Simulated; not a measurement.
**ClFH2NSTa: a spread of methods and bases**

Aim: run ClFH2NSTa under a spread of inputs, and see what each costs and gives.

Program: an electronic-structure code, Gaussian basis. Level of theory: the settings change from run to run. These are calculated values, not measurements.

### Step 1. The geometry

The structure was relaxed beforehand with PBE0-D4 in a triple-zeta def2 set. Ta takes a core potential in def2 sets; no spin-orbit term is included.

SMILES `[NH2][Ta]([F])(=[S])[Cl]`, 7 atoms, charge 0, spin multiplicity 1.

Atoms are counted from 1 here; the program's logs count them from 0.

Bond lengths: N1–Ta2 1.945 Å, N1–H6 1.009 Å, N1–H7 1.012 Å, Ta2–F3 1.870 Å, Ta2–S4 2.151 Å, Ta2–Cl5 2.296 Å. Angles: Ta2–N1–H6 126.3°, Ta2–N1–H7 122.8°, H6–N1–H7 110.9°, N1–Ta2–F3 109.5°, N1–Ta2–S4 105.0°, N1–Ta2–Cl5 109.7°, F3–Ta2–S4 111.3°, F3–Ta2–Cl5 109.9°, S4–Ta2–Cl5 111.3°.

### Step 2. revPBE0/def2-SVPD

Options: atoms shaken by 0.03 Å.

in.yaml

```yaml
crystal:
  periodic: [false, false, false]
  atoms:
    - {symbol: N, position_ang: [-1.193929, 0.225056, 0.190769]}
    - {symbol: Ta, position_ang: [0.658794, -0.228923, -0.135315]}
    - {symbol: F, position_ang: [0.775666, -1.730167, -1.235467]}
    - {symbol: S, position_ang: [1.444301, -0.658626, 1.830822]}
    - {symbol: Cl, position_ang: [1.810755, 1.465983, -1.109299]}
    - {symbol: H, position_ang: [-1.672545, 0.320426, 1.062463]}
    - {symbol: H, position_ang: [-1.830468, 0.527417, -0.609528]}
basis:
  gaussian: {orbitals: def2-SVPD}
hamiltonian: {xc: {name: revPBE0}}
output: {forces: true}
```

Run with:

```sh
$ dft run in.yaml --threads 4 --pin off --events-out ev --progress --plain --max-ram 10444MiB
```

Log:

```text
Functional definition: revPBE0
  name "revPBE0"
  cite "Zhang & Yang, Phys. Rev. Lett. 80, 890 (1998) doi:10.1103/PhysRevLett.80.890"
  cite "Adamo & Barone, J. Chem. Phys. 110, 6158 (1999) doi:10.1063/1.478522"
  cite "Perdew, Burke & Ernzerhof, Phys. Rev. Lett. 77, 3865 (1996) doi:10.1103/PhysRevLett.77.3865"
  parameter a = 0.25
  parameter kappa = 1.245
  parameter beta = 0.06672455060314922
  exchange = (1 - a)*pbe_x(kappa = kappa, mu = beta*pi^2/3) + a*exact_x
  correlation = pbe_c(beta = beta)
1383 factors; integrals over basis functions are off by at most 1.2e-3 eV
mean field evaluation 1: about -29131.6105 eV, gradient 6.4e1 eV
mean field evaluation 2: about -29084.3532 eV, gradient 1.6e2 eV
mean field evaluation 4: about -29139.0970 eV, gradient 1.7e1 eV
mean field evaluation 8: about -29139.9902 eV, gradient 8.4e-1 eV
mean field evaluation 16: about -29139.9919 eV, gradient 1.3e-4 eV
mean field -29139.99194972 eV, -1070.8749523563 hartree, gradient 5.1e-5 eV, S^2 0.000000; 0 other end points of the search recorded, 0 dependent functions left out
the calculation of the forces begins
reference -29139.99200056 eV, -1070.8749542247 hartree; 32, 32 occupied and 116, 116 virtual orbitals, 1383 factors
Total energy: -29139.99200056 eV, -1070.8749542247 hartree
Atom 0 at    -1.193929     0.225056     0.190769 Å, force    -1.285507     0.766583    -2.037487 eV/Å
Atom 1 at     0.658794    -0.228923    -0.135315 Å, force     0.144890    -0.315843     0.847508 eV/Å
Atom 2 at     0.775666    -1.730167    -1.235467 Å, force    -0.028990    -0.675271    -0.474260 eV/Å
Atom 3 at     1.444301    -0.658626     1.830822 Å, force     0.030944    -0.007927     0.034082 eV/Å
Atom 4 at     1.810755     1.465983    -1.109299 Å, force     0.409703     0.781109    -0.392474 eV/Å
Atom 5 at    -1.672545     0.320426     1.062463 Å, force    -0.339821     0.016384     0.641951 eV/Å
Atom 6 at    -1.830468     0.527417    -0.609528 Å, force     1.068780    -0.565036     1.380681 eV/Å
Dipole moment:    -0.718917     0.277484    -0.208579 e Å
```

Wall time 1.1 s (4 threads of AMD EPYC 9R45, shared host); peak memory 0.43 GiB.

Largest force 2.528 eV/Å, dipole 3.83 D.

### Step 3. B2GP-PLYP/def2-TZVP

in.yaml

```yaml
crystal:
  periodic: [false, false, false]
  atoms:
    - {symbol: N, position_ang: [-1.180439, 0.251740, 0.159002]}
    - {symbol: Ta, position_ang: [0.681034, -0.231758, -0.133908]}
    - {symbol: F, position_ang: [0.769672, -1.722422, -1.259238]}
    - {symbol: S, position_ang: [1.455192, -0.682278, 1.821782]}
    - {symbol: Cl, position_ang: [1.799624, 1.533171, -1.085536]}
    - {symbol: H, position_ang: [-1.651777, 0.299849, 1.049604]}
    - {symbol: H, position_ang: [-1.812107, 0.483698, -0.597306]}
basis:
  gaussian: {orbitals: def2-TZVP}
hamiltonian: {xc: {name: B2GP-PLYP}}
output: {forces: true}
```

Same command.

Log:

```text
Functional definition: B2GP-PLYP
  name "B2GP-PLYP"
  cite "Karton, Tarnopolsky, Lamère, Schatz & Martin, J. Phys. Chem. A 112, 12868 (2008) doi:10.1021/jp801805p"
  cite "Becke, Phys. Rev. A 38, 3098 (1988) doi:10.1103/PhysRevA.38.3098"
  cite "Lee, Yang & Parr, Phys. Rev. B 37, 785 (1988) doi:10.1103/PhysRevB.37.785"
  parameter a = 0.65
  parameter c = 0.36
  exchange = (1 - a)*b88_x + a*exact_x
  correlation = (1 - c)*lyp_c + c*(mp2_os + mp2_ss)
1307 factors; integrals over basis functions are off by at most 1.1e-3 eV
mean field evaluation 1: about -29120.2587 eV, gradient 6.3e1 eV
mean field evaluation 2: about -29120.4331 eV, gradient 6.3e1 eV
mean field evaluation 4: about -29127.7143 eV, gradient 1.5e1 eV
mean field evaluation 8: about -29128.2811 eV, gradient 1.3e0 eV
mean field evaluation 16: about -29128.2849 eV, gradient 1.5e-3 eV
mean field -29128.28485555 eV, -1070.4447245807 hartree, gradient 2.3e-6 eV, S^2 0.000000; 0 other end points of the search recorded, 0 dependent functions left out
12 core orbitals not correlated: weight in the atoms' cores, before any rotation towards them, 1.000 or more for the frozen orbitals, at most 0.000 for the correlated occupied ones
reference -29128.28497888 eV, -1070.4447291132 hartree; 20, 20 occupied and 156, 156 virtual orbitals, 1307 factors
second order -37.21036556 eV of doubles, -0.00000000 eV of singles
the calculation of the forces begins
Total energy: -29141.68071049 eV, -1070.9370131697 hartree
Atom 0 at    -1.180439     0.251740     0.159002 Å, force    -0.348660     0.076376     0.113987 eV/Å
Atom 1 at     0.681034    -0.231758    -0.133908 Å, force     0.018122     0.133862    -0.251210 eV/Å
Atom 2 at     0.769672    -1.722422    -1.259238 Å, force     0.030328    -0.301319    -0.205473 eV/Å
Atom 3 at     1.455192    -0.682278     1.821782 Å, force     0.170647    -0.109504     0.459427 eV/Å
Atom 4 at     1.799624     1.533171    -1.085536 Å, force     0.142705     0.196154    -0.104408 eV/Å
Atom 5 at    -1.651777     0.299849     1.049604 Å, force    -0.020214     0.004966    -0.029501 eV/Å
Atom 6 at    -1.812107     0.483698    -0.597306 Å, force     0.007072    -0.000536     0.017179 eV/Å
Dipole moment:    -0.682485     0.206674    -0.136042 e Å
```

Run time: 3.7 s. Hardware: 4 threads of AMD EPYC 9R45, shared host; peak memory 0.66 GiB.

Largest force 0.502 eV/Å, dipole 3.49 D.

### Step 4. CAM-B3LYP/x2c-TZVPPall

Set apart from the defaults: charge -1, multiplicity 2, D3(BJ) with three-body dispersion, relativity set to none, high accuracy.

Changes to in.yaml since step 3:

```diff
@@ -11,4 +11,6 @@
 basis:
-  gaussian: {orbitals: def2-TZVP}
-hamiltonian: {xc: {name: B2GP-PLYP}}
-output: {forces: true}
+  gaussian: {orbitals: x2c-TZVPPall}
+total_charge: -1
+magnetization: {spin_polarized: true, initial_magnetization: 1}
+hamiltonian: {xc: {name: CAM-B3LYP}, dispersion: d3bjatm, pseudopotentials: {relativity: none}}
+accuracy: high
```

Same command.

Log:

```text
Functional definition: CAM-B3LYP
  name "CAM-B3LYP"
  cite "Yanai, Tew & Handy, Chem. Phys. Lett. 393, 51 (2004) doi:10.1016/j.cplett.2004.06.011"
  cite "Iikura, Tsuneda, Yanai & Hirao, J. Chem. Phys. 115, 3540 (2001) doi:10.1063/1.1383587"
  cite "Becke, Phys. Rev. A 38, 3098 (1988) doi:10.1103/PhysRevA.38.3098"
  cite "Lee, Yang & Parr, Phys. Rev. B 37, 785 (1988) doi:10.1103/PhysRevB.37.785"
  cite "Vosko, Wilk & Nusair, Can. J. Phys. 58, 1200 (1980) doi:10.1139/p80-159"
  parameter alpha = 0.19
  parameter beta = 0.46
  parameter omega = 0.33/bohr
  parameter ac = 0.81
  # Exact exchange under (alpha + beta erf(omega r))/r, Becke's under what is left of 1/r.
  exchange = (1 - alpha - beta)*b88_x + beta*b88_x_sr(omega) + alpha*exact_x + beta*exact_x_lr(omega)
  correlation = (1 - ac)*vwn5_c + ac*lyp_c
4407 factors; integrals over basis functions are off by at most 1.4e-7 eV
593 factors; integrals over basis functions are off by at most 6.3e-9 eV
mean field evaluation 1: about -418642.0907 eV, gradient 3.9e1 eV
mean field evaluation 2: about -418630.6269 eV, gradient 7.0e1 eV
mean field evaluation 4: about -418647.3513 eV, gradient 4.6e0 eV
mean field evaluation 8: about -418647.4669 eV, gradient 5.5e-1 eV
mean field evaluation 16: about -418647.4726 eV, gradient 1.8e-2 eV
mean field evaluation 32: about -418647.4727 eV, gradient 5.6e-4 eV
mean field evaluation 64: about -418647.4727 eV, gradient 3.5e-7 eV
mean field -418647.47266459 eV, -15385.0108509748 hartree, gradient 8.2e-8 eV, S^2 0.754536; 4 other end points of the search recorded, 0 dependent functions left out
reference -418647.47268527 eV, -15385.0108517349 hartree; 63, 62 occupied and 208, 209 virtual orbitals, 4407 factors
WARN: the results are in doubt because the basis set is contracted for relativity, which is off
Total energy: -418647.67198739 eV, -15385.0181759526 hartree
In doubt: the basis set is contracted for relativity, which is off
```

It took 39 s on 4 threads of AMD EPYC 9R45, shared host; peak memory 3.8 GiB.

⟨S²⟩ 0.755. The log holds a warning on this run.

### Step 5. B97M-V/ANO-RCC-VTZP

Options: atoms shaken by 0.03 Å, a grid of angular degree 47, the search for lower states set to full.

in.yaml

```yaml
crystal:
  periodic: [false, false, false]
  atoms:
    - {symbol: N, position_ang: [-1.212736, 0.277127, 0.151583]}
    - {symbol: Ta, position_ang: [0.690112, -0.121603, -0.130453]}
    - {symbol: F, position_ang: [0.743052, -1.804134, -1.303486]}
    - {symbol: S, position_ang: [1.446297, -0.652433, 1.863142]}
    - {symbol: Cl, position_ang: [1.777807, 1.548880, -1.065748]}
    - {symbol: H, position_ang: [-1.622901, 0.276362, 1.057202]}
    - {symbol: H, position_ang: [-1.831857, 0.525383, -0.613928]}
basis:
  gaussian: {orbitals: ANO-RCC-VTZP, final_grid: {core_spheres: 20, valence_spheres: 16, degree: 47}}
hamiltonian: {xc: {name: B97M-V}}
scf: {lower_state_search: full}
```

Launched as before.

Log:

```text
Functional definition: B97M-V
  name "B97M-V"
  cite "Mardirossian & Head-Gordon, J. Chem. Phys. 142, 074111 (2015) doi:10.1063/1.4907719"
  cite "Becke, J. Chem. Phys. 107, 8554 (1997) doi:10.1063/1.475007"
  cite "Vydrov & Van Voorhis, J. Chem. Phys. 133, 244103 (2010) doi:10.1063/1.3521275"
  # Of w^i u^j: cxij and so on, Table III.
  parameter cx00 = 1.000
  parameter cx01 = 1.308
  parameter cx02 = 1.901
  parameter cx10 = 0.416
  parameter cx11 = 3.070
  parameter css00 = 1.000
  parameter css02 = -1.855
  parameter css10 = -5.668
  parameter css32 = -20.497
  parameter css42 = -20.364
  parameter cos00 = 1.000
  parameter cos01 = 1.573
  parameter cos03 = -6.298
  parameter cos10 = 2.535
  parameter cos32 = -6.427
  parameter b = 6.0
  parameter c = 0.01
  gx(w, u) = cx00 + cx01*u + cx02*u^2 + (cx10 + cx11*u)*w
  gss(w, u) = css00 + css02*u^2 + css10*w + (css32*w^3 + css42*w^4)*u^2
  gos(w, u) = cos00 + cos01*u + cos03*u^3 + cos10*w + cos32*w^3*u^2
  exchange = spin_sum(e_x_unif_s*gx(b97_w, b97_u_x))
  correlation = spin_sum(e_c_pw_mod_same_spin*gss(b97_w, b97_u_same))
      + integral(e_c_pw_mod_opposite_spin*gos(b97_w_opposite, b97_u_opposite)) + vv10(b, c)
2187 factors; their error is unknown
mean field evaluation 1: about -452270.7594 eV, gradient 9.2e1 eV
mean field evaluation 2: about -452085.6358 eV, gradient 3.4e2 eV
mean field evaluation 4: about -452276.2377 eV, gradient 6.1e1 eV
mean field evaluation 8: about -452284.4549 eV, gradient 1.2e0 eV
mean field evaluation 16: about -452284.4086 eV, gradient 4.6e-3 eV
mean field evaluation 32: about -452228.2312 eV, gradient 1.1e2 eV
mean field evaluation 64: about -452205.8024 eV, gradient 1.6e2 eV
mean field evaluation 96: about -452282.2699 eV, gradient 3.2e1 eV
mean field -452284.40857189 eV, -16621.1454456338 hartree, gradient 5.3e-5 eV, S^2 0.000000; 2 other end points of the search recorded, 0 dependent functions left out
reference -452284.40866659 eV, -16621.1454491142 hartree; 62, 62 occupied and 198, 198 virtual orbitals, 2187 factors
Total energy: -452284.40866659 eV, -16621.1454491142 hartree
Relativity: scalar
```

Run time: 17 s. Hardware: 4 threads of AMD EPYC 9R45, shared host; peak memory 1.1 GiB.

### Step 6. B2GP-PLYP/def2-mTZVP

Set apart from the defaults: atoms shaken by 0.08 Å.

in.yaml

```yaml
crystal:
  periodic: [false, false, false]
  atoms:
    - {symbol: N, position_ang: [-1.239707, 0.197583, 0.231355]}
    - {symbol: Ta, position_ang: [0.747778, -0.155008, -0.149394]}
    - {symbol: F, position_ang: [0.832714, -1.607853, -1.230095]}
    - {symbol: S, position_ang: [1.452226, -0.607482, 1.802238]}
    - {symbol: Cl, position_ang: [1.847973, 1.480269, -1.202151]}
    - {symbol: H, position_ang: [-1.798612, 0.339330, 1.011602]}
    - {symbol: H, position_ang: [-1.848939, 0.476082, -0.569520]}
basis:
  gaussian: {orbitals: def2-mTZVP}
hamiltonian: {xc: {name: B2GP-PLYP}}
```

The command is unchanged.

Log:

```text
Functional definition: B2GP-PLYP
  name "B2GP-PLYP"
  cite "Karton, Tarnopolsky, Lamère, Schatz & Martin, J. Phys. Chem. A 112, 12868 (2008) doi:10.1021/jp801805p"
  cite "Becke, Phys. Rev. A 38, 3098 (1988) doi:10.1103/PhysRevA.38.3098"
  cite "Lee, Yang & Parr, Phys. Rev. B 37, 785 (1988) doi:10.1103/PhysRevB.37.785"
  parameter a = 0.65
  parameter c = 0.36
  exchange = (1 - a)*b88_x + a*exact_x
  correlation = (1 - c)*lyp_c + c*(mp2_os + mp2_ss)
1185 factors; integrals over basis functions are off by at most 9.7e-4 eV
mean field evaluation 1: about -29118.2315 eV, gradient 6.4e1 eV
mean field evaluation 2: about -29118.2900 eV, gradient 6.4e1 eV
mean field evaluation 4: about -29125.9127 eV, gradient 1.5e1 eV
mean field evaluation 8: about -29126.4391 eV, gradient 1.2e0 eV
mean field evaluation 16: about -29126.4430 eV, gradient 1.6e-3 eV
mean field -29126.44300966 eV, -1070.3770379929 hartree, gradient 5.1e-6 eV, S^2 0.000000; 0 other end points of the search recorded, 0 dependent functions left out
12 core orbitals not correlated: weight in the atoms' cores, before any rotation towards them, 1.000 or more for the frozen orbitals, at most 0.000 for the correlated occupied ones
reference -29126.44313448 eV, -1070.3770425797 hartree; 20, 20 occupied and 92, 92 virtual orbitals, 1185 factors
second order -30.37196554 eV of doubles, -0.00000000 eV of singles
Total energy: -29137.37704207 eV, -1070.7788562725 hartree
```

It took 1.1 s on 4 threads of AMD EPYC 9R45, shared host; peak memory 0.31 GiB.

(Continued in part 2 of 2.)
